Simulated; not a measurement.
# Ag5Pb2O6: elastic constants, part 3 of 3

This session takes Ag5Pb2O6 and sets out to find the equilibrium cell, tighten the relaxation for response calculations and compute the elastic constants.

DFT PBE, scalar-relativistic, plane waves, PAW.

## 5. Strained cells: the elastic tensor

File input.yaml:

```yaml
crystal:
  lattice:
    - [6.0584336493, 0.0, 0.0]
    - [-3.0292168247, 5.2467574474, 0.0]
    - [0.0, 0.0, 6.502698813]
  atoms:
    - { symbol: Ag, position: [0.0, 0.0, 0.2287723068] }
    - { symbol: Ag, position: [0.0, 0.0, 0.7712276932] }
    - { symbol: Ag, position: [0.5, 0.0, 0.0] }
    - { symbol: Ag, position: [0.0, 0.5, 0.0] }
    - { symbol: Ag, position: [0.5, 0.5, 0.0] }
    - { symbol: Pb, position: [0.6666666667, 0.3333333333, 0.5] }
    - { symbol: Pb, position: [0.3333333333, 0.6666666667, 0.5] }
    - { symbol: O, position: [0.6238387032, 0.0, 0.6934731164] }
    - { symbol: O, position: [0.0, 0.6238387032, 0.6934731164] }
    - { symbol: O, position: [0.3761612968, 0.3761612968, 0.6934731164] }
    - { symbol: O, position: [0.0, 0.3761612968, 0.3065268836] }
    - { symbol: O, position: [0.3761612968, 0.0, 0.3065268836] }
    - { symbol: O, position: [0.6238387032, 0.6238387032, 0.3065268836] }
basis:
  ecutwfc: 420
kpoints:
  mp_grid: { grid: [9, 9, 6] }
hamiltonian:
  xc: pbe
scf:
  occupations: { method: fermi_dirac, width: 0.15 }
output:
  forces: true
  stress: true
  eigenvalues: true
elastic:
  mode: relaxed_ion
  amplitude: 0.005
  stencil: two_point
```

On the command line:

```sh
$ dft run input.yaml --threads 4 --pin off --max-ram 10240MiB --backend cpu --events-out ev --progress --plain --runs-dir out
```

Log:

```text
Warning: RAYON_NUM_THREADS=4 ignored (pool sized by the plan → 4); use --threads N
band count auto-derived: 102 (N_el = 159.0; filled up to band 80; 96 by the electrons, moments and atoms)
[... 10 set-up lines as earlier in the session ...]
Crystal: 13 atoms, lattice volume = 206.702 Å³
Basis set: ecut = 420 eV, 3999 PW (Γ), exchange–correlation on 90×90×90 points (8 copies of the dense FFT grid, shifted against one another)
Bands: 102, of which v1, the nominal top of the filled ones, is band 80 counted from 1 (79 counted from 0)
[... 2 set-up lines as earlier in the session ...]
k-points: 62 of 486
[... 10 set-up lines as earlier in the session ...]
SCF iter   1: F=—  HF=-65161.444582 eV  |F-HF|=—  |Δ(HF+E_count)|=         —  Δρ=2.91e-3  dr2=1.51e-2  ethr=1.77e-3  ⟨swp⟩=5.8  Hψ=23580  notcnv=0  defer=248
preconditioner: auto → LDOS  [metal: Δε(μ)=0.048 eV  Ē_g=13.578 eV  σ=0.150 eV  W_gap=0.08  n_scr=70 (ndim 8)  ℏωp=28.2 eV  f_vac=0.026  D(μ)=1.52/eV (n_scr^D=2)  β→1.0]
SCF iter   2: F=—  HF=-65161.450221 eV  |F-HF|=—  |Δ(HF+E_count)|=   5.64e-3  Δρ=2.26e-3  dr2=1.59e-2  ethr=9.47e-6  ⟨swp⟩=2.1  Hψ=11427  notcnv=0  defer=267
SCF iter   3: F=—  HF=-65161.445756 eV  |F-HF|=—  |Δ(HF+E_count)|=   4.46e-3  Δρ=5.06e-4  dr2=7.58e-4  ethr=9.47e-6  ⟨swp⟩=2.0  Hψ=8343  notcnv=0  defer=267
SCF iter   4: F=—  HF=-65161.445533 eV  |F-HF|=—  |Δ(HF+E_count)|=   2.23e-4  Δρ=1.36e-4  dr2=3.27e-5  ethr=4.77e-7  ⟨swp⟩=2.0  Hψ=9752  notcnv=0  defer=267
SCF iter   5: F=—  HF=-65161.445468 eV  |F-HF|=—  |Δ(HF+E_count)|=   6.54e-5  Δρ=3.58e-5  dr2=2.43e-6  ethr=2.06e-8  ⟨swp⟩=2.0  Hψ=9500  notcnv=0  defer=267
SCF iter   6: F=—  HF=-65161.445551 eV  |F-HF|=—  |Δ(HF+E_count)|=   8.38e-5  Δρ=9.84e-6  dr2=1.53e-7  ethr=1.53e-9  ⟨swp⟩=2.0  Hψ=9825  notcnv=0  defer=267
SCF iter   7: F=—  HF=-65161.445551 eV  |F-HF|=—  |Δ(HF+E_count)|=   4.67e-8  Δρ=2.74e-6  dr2=1.37e-8  ethr=9.62e-11  ⟨swp⟩=2.0  Hψ=9702  notcnv=0  defer=267
SCF iter   8: F=—  HF=-65161.445551 eV  |F-HF|=—  |Δ(HF+E_count)|=   5.95e-9  Δρ=6.34e-7  dr2=4.24e-10  ethr=8.61e-12  ⟨swp⟩=2.0  Hψ=8655  notcnv=0  defer=267
SCF iter   9: F=—  HF=-65161.445551 eV  |F-HF|=—  |Δ(HF+E_count)|=  4.66e-10  Δρ=1.22e-7  dr2=1.97e-11  ethr=2.67e-13 (applied; sched 1.00e-12)  ⟨swp⟩=2.0  Hψ=9342  notcnv=0  defer=463
SCF iter  10: F=—  HF=-65161.445551 eV  |F-HF|=—  |Δ(HF+E_count)|=    0.00e0  Δρ=5.50e-8  dr2=5.63e-12  ethr=1.24e-14 (applied; sched 1.00e-12)  ⟨swp⟩=2.1  Hψ=10791  notcnv=0  defer=672
SCF iter  11: F=—  HF=-65161.445551 eV  |F-HF|=—  |Δ(HF+E_count)|=  7.28e-12  Δρ=1.43e-8  dr2=3.16e-13  ethr=3.54e-15 (applied; sched 1.00e-12)  ⟨swp⟩=2.3  Hψ=10467  notcnv=0  defer=672
SCF iter  12: F=-65161.445551 eV  HF=-65161.445551 eV  |F-HF|=7.28e-12  |Δ(HF+E_count)|=  7.28e-12  Δρ=3.23e-9  dr2=1.04e-14  ethr=1.00e-12  ⟨swp⟩=11.1  Hψ=31577  notcnv=0
SCF 1 converged in 12 iterations: F = -65161.445551 eV  dr2 = 1.04e-14
relax step   1: F+E_penalty+E_count = -65161.44555145 eV  Δ(F+E_penalty+E_count) = +0.000e0 eV  max|allowed force component| = 1.460e-4 eV/Å  Δτ_max = 0.0000 Å  (12 SCF iters, accepted)
[... from here on, the SCF cycles and remarks between the steps are left out ...]
relax step   2: F+E_penalty+E_count = -65161.44555146 eV  Δ(F+E_penalty+E_count) = -6.170e-9 eV  max|allowed force component| = 4.129e-5 eV/Å  Δτ_max = 0.0000 Å  (8 SCF iters, accepted)
relax step   1: F+E_penalty+E_count = -65161.44338350 eV  Δ(F+E_penalty+E_count) = +0.000e0 eV  max|allowed force component| = 3.385e-2 eV/Å  Δτ_max = 0.0000 Å  (14 SCF iters, accepted)
relax step   2: F+E_penalty+E_count = -65161.44367885 eV  Δ(F+E_penalty+E_count) = -2.953e-4 eV  max|allowed force component| = 1.378e-2 eV/Å  Δτ_max = 0.0069 Å  (11 SCF iters, accepted)
relax step   3: F+E_penalty+E_count = -65161.44376363 eV  Δ(F+E_penalty+E_count) = -8.478e-5 eV  max|allowed force component| = 2.549e-3 eV/Å  Δτ_max = 0.0041 Å  (11 SCF iters, accepted)
relax step   4: F+E_penalty+E_count = -65161.44376723 eV  Δ(F+E_penalty+E_count) = -3.600e-6 eV  max|allowed force component| = 8.689e-4 eV/Å  Δτ_max = 0.0004 Å  (9 SCF iters, accepted)
relax step   5: F+E_penalty+E_count = -65161.44376776 eV  Δ(F+E_penalty+E_count) = -5.303e-7 eV  max|allowed force component| = 2.275e-4 eV/Å  Δτ_max = 0.0002 Å  (8 SCF iters, accepted)
relax step   6: F+E_penalty+E_count = -65161.44376777 eV  Δ(F+E_penalty+E_count) = -6.716e-9 eV  max|allowed force component| = 3.871e-4 eV/Å  Δτ_max = 0.0001 Å  (8 SCF iters, accepted)
relax step   7: F+E_penalty+E_count = -65161.44376780 eV  Δ(F+E_penalty+E_count) = -2.853e-8 eV  max|allowed force component| = 6.622e-6 eV/Å  Δτ_max = 0.0001 Å  (7 SCF iters, accepted)
relax step   1: F+E_penalty+E_count = -65161.44347027 eV  Δ(F+E_penalty+E_count) = +0.000e0 eV  max|allowed force component| = 3.249e-2 eV/Å  Δτ_max = 0.0000 Å  (13 SCF iters, accepted)
relax step   2: F+E_penalty+E_count = -65161.44379455 eV  Δ(F+E_penalty+E_count) = -3.243e-4 eV  max|allowed force component| = 1.718e-2 eV/Å  Δτ_max = 0.0124 Å  (11 SCF iters, accepted)
relax step   3: F+E_penalty+E_count = -65161.44382377 eV  Δ(F+E_penalty+E_count) = -2.922e-5 eV  max|allowed force component| = 3.371e-3 eV/Å  Δτ_max = 0.0017 Å  (10 SCF iters, accepted)
relax step   4: F+E_penalty+E_count = -65161.44382775 eV  Δ(F+E_penalty+E_count) = -3.978e-6 eV  max|allowed force component| = 6.755e-4 eV/Å  Δτ_max = 0.0007 Å  (9 SCF iters, accepted)
relax step   5: F+E_penalty+E_count = -65161.44382795 eV  Δ(F+E_penalty+E_count) = -2.056e-7 eV  max|allowed force component| = 3.150e-5 eV/Å  Δτ_max = 0.0002 Å  (8 SCF iters, accepted)
relax step   1: F+E_penalty+E_count = -65161.44210527 eV  Δ(F+E_penalty+E_count) = +0.000e0 eV  max|allowed force component| = 3.098e-2 eV/Å  Δτ_max = 0.0000 Å  (13 SCF iters, accepted)
relax step   2: F+E_penalty+E_count = -65161.44274553 eV  Δ(F+E_penalty+E_count) = -6.403e-4 eV  max|allowed force component| = 5.989e-3 eV/Å  Δτ_max = 0.0049 Å  (10 SCF iters, accepted)
relax step   3: F+E_penalty+E_count = -65161.44276467 eV  Δ(F+E_penalty+E_count) = -1.914e-5 eV  max|allowed force component| = 5.743e-4 eV/Å  Δτ_max = 0.0010 Å  (10 SCF iters, accepted)
relax step   4: F+E_penalty+E_count = -65161.44276486 eV  Δ(F+E_penalty+E_count) = -1.962e-7 eV  max|allowed force component| = 1.525e-4 eV/Å  Δτ_max = 0.0002 Å  (8 SCF iters, accepted)
relax step   5: F+E_penalty+E_count = -65161.44276488 eV  Δ(F+E_penalty+E_count) = -1.630e-8 eV  max|allowed force component| = 5.570e-5 eV/Å  Δτ_max = 0.0001 Å  (7 SCF iters, accepted)
relax step   6: F+E_penalty+E_count = -65161.44276488 eV  Δ(F+E_penalty+E_count) = -1.011e-9 eV  max|allowed force component| = 3.984e-7 eV/Å  Δτ_max = 0.0000 Å  (7 SCF iters, accepted)
relax step   1: F+E_penalty+E_count = -65161.44209988 eV  Δ(F+E_penalty+E_count) = +0.000e0 eV  max|allowed force component| = 2.919e-2 eV/Å  Δτ_max = 0.0000 Å  (12 SCF iters, accepted)
relax step   2: F+E_penalty+E_count = -65161.44269478 eV  Δ(F+E_penalty+E_count) = -5.949e-4 eV  max|allowed force component| = 1.674e-3 eV/Å  Δτ_max = 0.0054 Å  (10 SCF iters, accepted)
relax step   3: F+E_penalty+E_count = -65161.44269684 eV  Δ(F+E_penalty+E_count) = -2.063e-6 eV  max|allowed force component| = 2.003e-5 eV/Å  Δτ_max = 0.0003 Å  (9 SCF iters, accepted)
relax step   1: F+E_penalty+E_count = -65161.44501007 eV  Δ(F+E_penalty+E_count) = +0.000e0 eV  max|allowed force component| = 2.551e-2 eV/Å  Δτ_max = 0.0000 Å  (12 SCF iters, accepted)
relax step   2: F+E_penalty+E_count = -65161.44536130 eV  Δ(F+E_penalty+E_count) = -3.512e-4 eV  max|allowed force component| = 9.327e-3 eV/Å  Δτ_max = 0.0043 Å  (10 SCF iters, accepted)
relax step   3: F+E_penalty+E_count = -65161.44539057 eV  Δ(F+E_penalty+E_count) = -2.927e-5 eV  max|allowed force component| = 9.076e-4 eV/Å  Δτ_max = 0.0015 Å  (10 SCF iters, accepted)
relax step   4: F+E_penalty+E_count = -65161.44539114 eV  Δ(F+E_penalty+E_count) = -5.744e-7 eV  max|allowed force component| = 7.761e-4 eV/Å  Δτ_max = 0.0002 Å  (7 SCF iters, accepted)
relax step   5: F+E_penalty+E_count = -65161.44539134 eV  Δ(F+E_penalty+E_count) = -1.944e-7 eV  max|allowed force component| = 1.765e-4 eV/Å  Δτ_max = 0.0002 Å  (8 SCF iters, accepted)
relax step   6: F+E_penalty+E_count = -65161.44539135 eV  Δ(F+E_penalty+E_count) = -1.471e-8 eV  max|allowed force component| = 3.609e-6 eV/Å  Δτ_max = 0.0000 Å  (8 SCF iters, accepted)
relax step   1: F+E_penalty+E_count = -65161.44501007 eV  Δ(F+E_penalty+E_count) = +0.000e0 eV  max|allowed force component| = 2.551e-2 eV/Å  Δτ_max = 0.0000 Å  (12 SCF iters, accepted)
relax step   2: F+E_penalty+E_count = -65161.44539082 eV  Δ(F+E_penalty+E_count) = -3.808e-4 eV  max|allowed force component| = 1.435e-3 eV/Å  Δτ_max = 0.0047 Å  (10 SCF iters, accepted)
relax step   3: F+E_penalty+E_count = -65161.44539129 eV  Δ(F+E_penalty+E_count) = -4.738e-7 eV  max|allowed force component| = 6.710e-4 eV/Å  Δτ_max = 0.0001 Å  (8 SCF iters, accepted)
relax step   4: F+E_penalty+E_count = -65161.44539135 eV  Δ(F+E_penalty+E_count) = -5.929e-8 eV  max|allowed force component| = 5.107e-5 eV/Å  Δτ_max = 0.0001 Å  (8 SCF iters, accepted)
relax step   5: F+E_penalty+E_count = -65161.44539135 eV  Δ(F+E_penalty+E_count) = -2.168e-9 eV  max|allowed force component| = 9.698e-6 eV/Å  Δτ_max = 0.0000 Å  (7 SCF iters, accepted)
iter 1 solved again at ethr=1.00e-12 eV; its pass at ethr=3.10e-3 eV (dr2=3.85e-10 eV) is discarded
SCF iter   1: F=—  HF=-65161.445460 eV  |F-HF|=—  |Δ(HF+E_count)|=         —  Δρ=9.42e-7  dr2=4.51e-10  ethr=1.00e-12  ⟨swp⟩=2.0  Hψ=94662  notcnv=0
SCF iter   2: F=—  HF=-65161.445391 eV  |F-HF|=—  |Δ(HF+E_count)|=   6.91e-5  Δρ=1.01e-6  dr2=8.41e-10  ethr=2.83e-13 (applied; sched 1.00e-12)  ⟨swp⟩=3.0  Hψ=55176  notcnv=0
SCF iter   3: F=—  HF=-65161.445391 eV  |F-HF|=—  |Δ(HF+E_count)|=  5.82e-11  Δρ=5.19e-7  dr2=1.14e-10  ethr=5.29e-13 (applied; sched 1.00e-12)  ⟨swp⟩=1.4  Hψ=26344  notcnv=0
SCF iter   4: F=—  HF=-65161.445391 eV  |F-HF|=—  |Δ(HF+E_count)|=  6.55e-11  Δρ=3.88e-7  dr2=7.79e-11  ethr=7.17e-14 (applied; sched 1.00e-12)  ⟨swp⟩=1.0  Hψ=24888  notcnv=0
SCF iter   5: F=—  HF=-65161.445391 eV  |F-HF|=—  |Δ(HF+E_count)|=  2.18e-11  Δρ=2.87e-7  dr2=4.20e-11  ethr=4.90e-14 (applied; sched 1.00e-12)  ⟨swp⟩=1.0  Hψ=24888  notcnv=0
SCF iter   6: F=—  HF=-65161.445391 eV  |F-HF|=—  |Δ(HF+E_count)|=    0.00e0  Δρ=2.01e-7  dr2=2.06e-11  ethr=2.64e-14 (applied; sched 1.00e-12)  ⟨swp⟩=1.0  Hψ=24888  notcnv=0
SCF iter   7: F=—  HF=-65161.445391 eV  |F-HF|=—  |Δ(HF+E_count)|=  2.91e-11  Δρ=9.81e-8  dr2=4.87e-12  ethr=1.29e-14 (applied; sched 1.00e-12)  ⟨swp⟩=1.0  Hψ=24889  notcnv=0
SCF iter   8: F=—  HF=-65161.445391 eV  |F-HF|=—  |Δ(HF+E_count)|=  1.46e-11  Δρ=4.01e-8  dr2=8.11e-13  ethr=3.07e-15 (applied; sched 1.00e-12)  ⟨swp⟩=1.1  Hψ=25029  notcnv=0
SCF iter   9: F=—  HF=-65161.445391 eV  |F-HF|=—  |Δ(HF+E_count)|=    0.00e0  Δρ=3.17e-8  dr2=5.05e-13  ethr=5.10e-16 (applied; sched 1.00e-12)  ⟨swp⟩=1.2  Hψ=25151  notcnv=0
SCF iter  10: F=-65161.445391 eV  HF=-65161.445391 eV  |F-HF|=2.18e-11  |Δ(HF+E_count)|=  2.18e-11  Δρ=1.93e-10  dr2=3.08e-17  ethr=1.00e-12  ⟨swp⟩=2.5  Hψ=82997  notcnv=0
SCF 41 converged in 10 iterations: F = -65161.445391 eV  dr2 = 3.08e-17
SCF converged after 10 iterations
Free energy (F): -65161.445551 eV
Harris-Foulkes:  -65161.445551 eV  (|F-HF|=1.46e-11)
Internal energy: -65161.329308 eV  (E = F + TS)
E sigma→0 (E₀):  -65161.387430 eV
Entropy (-TS):   -0.116244 eV (-8.942 meV/atom)
Fermi energy:    11.013808 eV
--- Per-component energies (eV) ---
  E_band       = -1657.930538
  E_kinetic    = 4253.052769
  E_local      = -17671.576318  (includes V_loc(G=0)·N_el)
  E_nonlocal   = 1406.080486
  E_hartree    = 7655.061311
  E_xc         = -1793.598653
  E_vxc        = -1985.172811  (∫ρ·V_xc dr)
  E_paw        = -41288.084161  (= ΣΔE_a)
  E_vpaw       = -2970.452900  (= ΣTr[D̂ρ^β])
  E_aug_tail   = 0.015615  (compensation charges beyond the density's cutoff)
  E_ewald      = -17722.280357
  E_smearing   = -0.116244  (= −TS)
  E_closure    = -0.000000  (closes the sum)
  Σ components = -65161.445551   (vs F -65161.445551, Δ=0.00e0)
--- Forces (eV/Å), atoms counted from 1 ---
  atom   1  Ag     0.00000000     0.00000000     0.00000417
  atom   2  Ag    -0.00000000    -0.00000000    -0.00000417
  atom   3  Ag     0.00000000     0.00000000     0.00000000
  atom   4  Ag     0.00000000     0.00000000     0.00000000
  atom   5  Ag     0.00000000     0.00000000    -0.00000000
  atom   6  Pb     0.00000000     0.00000000     0.00000000
  atom   7  Pb     0.00000000    -0.00000000    -0.00000000
  atom   8  O     -0.00001392    -0.00000000     0.00004127
  atom   9  O      0.00000696    -0.00001206     0.00004127
  atom  10  O      0.00000696     0.00001206     0.00004127
  atom  11  O     -0.00000696     0.00001206    -0.00004127
  atom  12  O      0.00001392     0.00000000    -0.00004127
  atom  13  O     -0.00000696    -0.00001206    -0.00004127
  max |Σ_I F_I| component: 5.78e-18 eV/Å
--- Stress (GPa, compression-positive) ---
       -0.002048      -0.000000       0.000000
       -0.000000      -0.002048      -0.000000
        0.000000       0.000000      -0.004520
  P = ⅓ Tr σ = -0.0029 GPa (-0.029 kbar)
--- Band table (eV; the first three rows and the last of 62) ---
  k-point 0: bands = ["-80.2762", "-80.2720", "-80.2720", "-79.6085", "-79.6065", "-43.8144", "-43.7975", "-43.7975", "-43.7927", "-43.7619", "-43.7619", "-43.7284", "-43.7284", "-43.7198", "-43.2203", "-43.1865", "-43.0817", "-43.0817", "-43.0790", "-43.0790", "-7.8634", "-7.5960", "-7.5960", "-7.4415", "-7.4415", "-6.9903", "-5.5156", "-5.4553", "-5.4553", "-5.4217", "-5.4217", "-5.3892", "-5.1457", "-5.1457", "-4.4638", "-4.4638", "2.3597", "2.9742", "5.1049", "5.1049", "5.2270", "5.7572", "6.0981", "6.0981", "6.0999", "6.3639", "6.3639", "6.3885", "6.3885", "6.9398", "6.9981", "7.0573", "7.0573", "7.2332", "7.2332", "7.4927", "7.5238", "7.5238", "7.6728", "7.6728", "7.7494", "7.7885", "7.8665", "7.8665", "8.0118", "8.1598", "8.1598", "8.4710", "8.5365", "8.5365", "8.7105", "8.7105", "9.1319", "9.2055", "9.2338", "9.2338", "9.7801", "9.7801", "10.1252", "10.1252", "11.6932", "13.3509", "13.5777", "13.9968", "15.1994", "15.1994", "15.4401", "15.5787", "16.3839", "16.3839", "17.5902", "17.8955", "17.8955", "18.3897", "18.3897", "18.7223", "20.7621", "21.1262", "21.1262", "21.1792", "21.1792", "22.2791"]
[... 3 lines left out ...]
--- Elastic constants: 3 strain directions × 2 members + reference (group order 12) ---
  dense FFT box of the reference and of every strained cell: 45×45×45
  strains applied: 11, 33, 23; error gains: componentwise 1.00 (the most a stress slope's error grows in a printed constant), spectral 1.41 (1 for all six strains in a standard setting)
  reference relaxed by the batch: 2 steps; max|allowed force component| 1.46e-4 eV/Å at the deck's positions, 4.13e-5 at the last accepted step, 4.13e-5 by the solve of record
  largest displacement 2.0e-5 Å; the constants are those of the deck's cell at these positions:
  atoms:
    - { symbol: Ag, position: [-3.104602280902609e-24, -6.2092045623473725e-24, 0.2287691721650162] }
    - { symbol: Ag, position: [-3.1046022813491795e-24, -6.209204562053716e-24, 0.7712308278349838] }
    - { symbol: Ag, position: [0.49999999999999994, -6.209509149116332e-24, -2.0039796531181938e-23] }
    - { symbol: Ag, position: [5.551115123125783e-17, 0.5, -2.0039796531177e-23] }
    - { symbol: Ag, position: [0.5, 0.49999999999999994, -2.003979653117947e-23] }
    - { symbol: Pb, position: [0.6666666666666667, 0.3333333333333333, 0.5] }
    - { symbol: Pb, position: [0.33333333333333326, 0.6666666666666667, 0.5] }
    - { symbol: O, position: [0.6238391444894269, 5.206229538969007e-24, 0.6934746657759118] }
    - { symbol: O, position: [1.1102230246251565e-16, 0.623839144489427, 0.6934746657759118] }
    - { symbol: O, position: [0.376160855510573, 0.37616085551057293, 0.6934746657759118] }
    - { symbol: O, position: [5.551115123125783e-17, 0.376160855510573, 0.3065253342240882] }
    - { symbol: O, position: [0.376160855510573, -1.7624440043634724e-23, 0.3065253342240882] }
    - { symbol: O, position: [0.6238391444894269, 0.623839144489427, 0.3065253342240882] }
  C = ∂σ_k/∂η_j (tension-positive GPa; Voigt order 11 22 33 23 13 12):
       110.932     67.047     70.753     -0.000     -0.877     -0.000
        67.047    110.932     70.753      0.000      0.877      0.000
        70.722     70.722    175.959      0.000     -0.000      0.000
        -0.000      0.000     -0.000     10.143     -0.000      0.877
        -0.877      0.877      0.000      0.000     10.143     -0.000
        -0.000      0.000      0.000      0.877     -0.000     21.942
  reference stress σ⁰ (GPa):      0.002      0.002      0.005     -0.000     -0.000      0.000
  C* (energy form; C + prestress term) asymmetry max|C*_kj − C*_jk| = 2.871e-2 GPa — a small one proves nothing (zero by symmetry where the batch's group is 432, −43m or m−3m); a large one is finite-difference/SCF noise where every solve meets its electron count
  moduli (Voigt/Reuss/Hill, GPa): K = 90.54/86.29/88.42   G = 21.07/15.88/18.47   E = 51.81   ν = 0.402
  mechanically stable: yes (min eigenvalue of sym C = 10.08 GPa)
  strain η (Voigt 11):  stress-route row diagonal C_11 = 110.93 GPa, energy-path curvature d²(F+E_count+ΔE)/dδ²/Ω₀ = 110.94 GPa
         δ    σ_11 (GPa)             F (eV)   n_scf  n_hpsi   n_pw
    -5.000e-3      -0.5601      -65161.4437678      10  238581   4040   relax 7 steps, max|allowed force component| 6.62e-6 eV/Å
     5.000e-3       0.5492      -65161.4438280      10  234864   4098   relax 5 steps, max|allowed force component| 3.15e-5 eV/Å
  strain η (Voigt 33):  stress-route row diagonal C_33 = 175.96 GPa, energy-path curvature d²(F+E_count+ΔE)/dδ²/Ω₀ = 175.95 GPa
         δ    σ_33 (GPa)             F (eV)   n_scf  n_hpsi   n_pw
    -5.000e-3      -0.8815      -65161.4427649      10  105234   4062   relax 6 steps, max|allowed force component| 3.98e-7 eV/Å
     5.000e-3       0.8781      -65161.4426968       9   99277   4089   relax 3 steps, max|allowed force component| 2.00e-5 eV/Å
  strain η (Voigt 23):  stress-route row diagonal C_44 = 10.14 GPa, energy-path curvature d²(F+E_count+ΔE)/dδ²/Ω₀ = 10.14 GPa
         δ    σ_23 (GPa)             F (eV)   n_scf  n_hpsi   n_pw
    -5.000e-3      -0.0507      -65161.4453914       9  387910   4064   relax 6 steps, max|allowed force component| 3.61e-6 eV/Å
     5.000e-3       0.0507      -65161.4453914      10  415748   4064   relax 5 steps, max|allowed force component| 9.70e-6 eV/Å
```

Wall time 32 min (4 threads of Arm Neoverse V2, shared host); peak memory 3.6 GiB.

Derived from the tensor and the density, 8.433 g/cm³, with v_l = √((B+4G/3)/ρ), v_t = √(G/ρ), v_m = [(2/v_t³+1/v_l³)/3]^(−1/3) and Θ = (ħ/k_B)·v_m·(6π²n/V)^(1/3):

| quantity | value |
| --- | --- |
| bulk modulus B | 88.4 GPa |
| shear modulus G | 18.5 GPa |
| B/G | 4.79 |
| universal anisotropy index | 1.68 |
| sound speeds v_l, v_t | 3661, 1480 m/s |
| Debye temperature Θ | 198 K |

Young's modulus by Cartesian direction:

```
direction  E (GPa)
(1, 0, 0)       64
(0, 1, 0)       64
(0, 0, 1)      120
(1, 1, 0)       64
(1, 0, 1)       33
(0, 1, 1)       34
(1, 1, 1)       36
```

## 6. Outcome

This closing draws on all 3 parts. Changes of volume or cell count from the first structure of part 1.

| quantity | value |
| --- | --- |
| relaxed cell | a = 6.058 Å, b = 6.058 Å, c = 6.503 Å, α = 90.00°, β = 90.00°, γ = 120.00° |
| space group (0.01 Å) | P-31m (No. 162) |
| volume | 15.90 Å³/atom |
| formation energy (elements from runs with the same settings, not shown) | -0.46 eV/atom |
| C11, C12, C44 (relaxed-ion) | 111, 67, 10 GPa |
| C33, C13, C66 (relaxed-ion) | 176, 71, 22 GPa |
| B, G, E (Hill) (relaxed-ion) | 88, 18, 52 GPa |
| Poisson ratio (relaxed-ion) | 0.40 |
| Debye temperature | 198 K |

**Reading.** The cell grew by 5.1 % in volume on relaxing. PBE usually gives cells somewhat too large. A measured lattice constant a of Ag5Pb2O6 is 5.9324 Å (powder; quoted in “Non-linear Temperature Dependence of Resistivity in Single Crystalline Ag5Pb2O6”, 2004, arxiv:cond-mat/0409184); the calculated 6.058 Å misses it by +2.1 %. Measured lattice constant c of Ag5Pb2O6: 6.4105 Å (powder; quoted in “Non-linear Temperature Dependence of Resistivity in Single Crystalline Ag5Pb2O6”, 2004, arxiv:cond-mat/0409184). This calculation gives 6.503 Å (+1.4 %). That is the cell relaxed with PBE, without thermal expansion or zero-point motion. The tensor is positive definite (least eigenvalue 10 GPa), so the crystal resists every homogeneous strain. By Pugh's rule of thumb B/G = 4.79 (over 1.75) points to a ductile solid; Young's modulus ranges from about 33 to 120 GPa with direction. A measured Debye temperature of Ag5Pb2O6 is 186 K (“Non-linear Temperature Dependence of Resistivity in Single Crystalline Ag5Pb2O6”, 2004, arxiv:cond-mat/0409184); the calculated 198 K misses it by +6.7 %. The runs treat Pb without spin-orbit coupling. The final runs have no spin polarisation, so no magnetic state was tried and one may lie lower.
